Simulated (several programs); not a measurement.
SF6 (Im-3m) from semi-empirical methods to plane-wave DFT

SF6 (Im-3m) from a database of computed structures, relaxed with r2SCAN+rVV10 in the unnamed code, was computed with several methods. It is cubic, Im-3m (No. 229); a = 5.704 Å in the conventional setting, 13.26 Å³ an atom. Around S lie 6 F at 1.57 Å; around F lie 1 S at 1.57 Å. (Simulation; spin polarisation is off.)

```
S F
1.0
    -2.85214    2.85214    2.85214
     2.85214   -2.85214    2.85214
     2.85214    2.85214   -2.85214
S F
1 6
Direct
  0.00000 0.00000 0.00000
  0.72426 0.72426 0.00000
  0.27574 0.27574 0.00000
  0.00000 0.27574 0.27574
  0.00000 0.72426 0.72426
  0.72426 0.00000 0.72426
  0.27574 0.00000 0.27574
```

Gaps and times are for a single point on this cell; volume and bulk modulus come from each method's own relaxation or energy curve at fixed shape, which is too stiff where a cell has free coordinates or axes. Times are rough, from shared hosts (Arm Neoverse V1), and each method has its own mesh and cell size. A double dagger marks a value from a curve with shape and coordinates held. A star marks a curve whose lowest point is an end point. PM6 (MOPAC), PM7 (MOPAC), GFN1-xTB (tblite), GFN2-xTB (tblite) treat a cluster of cells at its zone centre, which samples few k points: where these miss a band edge, the gap comes out too large for that reason alone. Gaps from k meshes are read at a limited set of points (mesh, symmetry points, PBE's band edges), so each method's own least gap may be somewhat smaller. xTB and the PM methods were fitted mostly to molecules, and can miss a solid's gap by electronvolts. Minimal bases can be far off for gaps. Times of the plane-wave rungs are withheld (a dash), since they come from other jobs, hosts and meshes; the meshes of hybrids and Hartree-Fock don't converge their gaps to the digits shown. Curves at held shape can't give the bulk modulus of a layered or molecular crystal, so none is listed. GLLB-SC's gap includes the derivative discontinuity. d marks a direct gap, i an indirect one (no mark: not told apart), a dash a value that wasn't computed or didn't pass its checks.

```csv
method,kind,gap (eV),own volume (Å³/atom),bulk modulus (GPa),atoms computed,processor time
PBE-D3(BJ),semilocal,–,15.12,–,7,–
r2SCAN+rVV10,semilocal,–,13.26,–,7,–
"light PBE (260 eV, its own mesh)",light plane-wave,6.30 i,–,–,7,0.85 s
GFN1-xTB (tblite),tight binding,5.16,14.04‡,–,cluster,–
PBE,semilocal,6.42 d,–,–,7,–
r2SCAN,semilocal,7.34 d,–,–,7,–
GFN2-xTB (tblite),tight binding,7.71,14.84*‡,–,cluster,–
PM6 (MOPAC),semi-empirical,13.73,–,–,cluster,–
PM7 (MOPAC),semi-empirical,14.16,–,–,cluster,–
PBE/SZV (CP2K),small basis,5.66 d,–,–,7,–
PBE/DZVP (CP2K),small basis,6.32 d,14.27‡,–,7,–
GLLB-SC (GPAW),model potential,10.69,–,–,7,–
HSE06,hybrid,9.08 d,–,–,7,–
PBE0,hybrid,9.87 d,–,–,7,–
```

Against HSE06 (9.08 eV) the nearest gap at the points sampled is that of PBE0 (+0.79 eV) and the farthest that of PM7 (MOPAC) (+5.08 eV). HSE06 is only a yardstick of convenience: for gaps this wide it usually falls short of measured ones, so a larger value can be the better one.
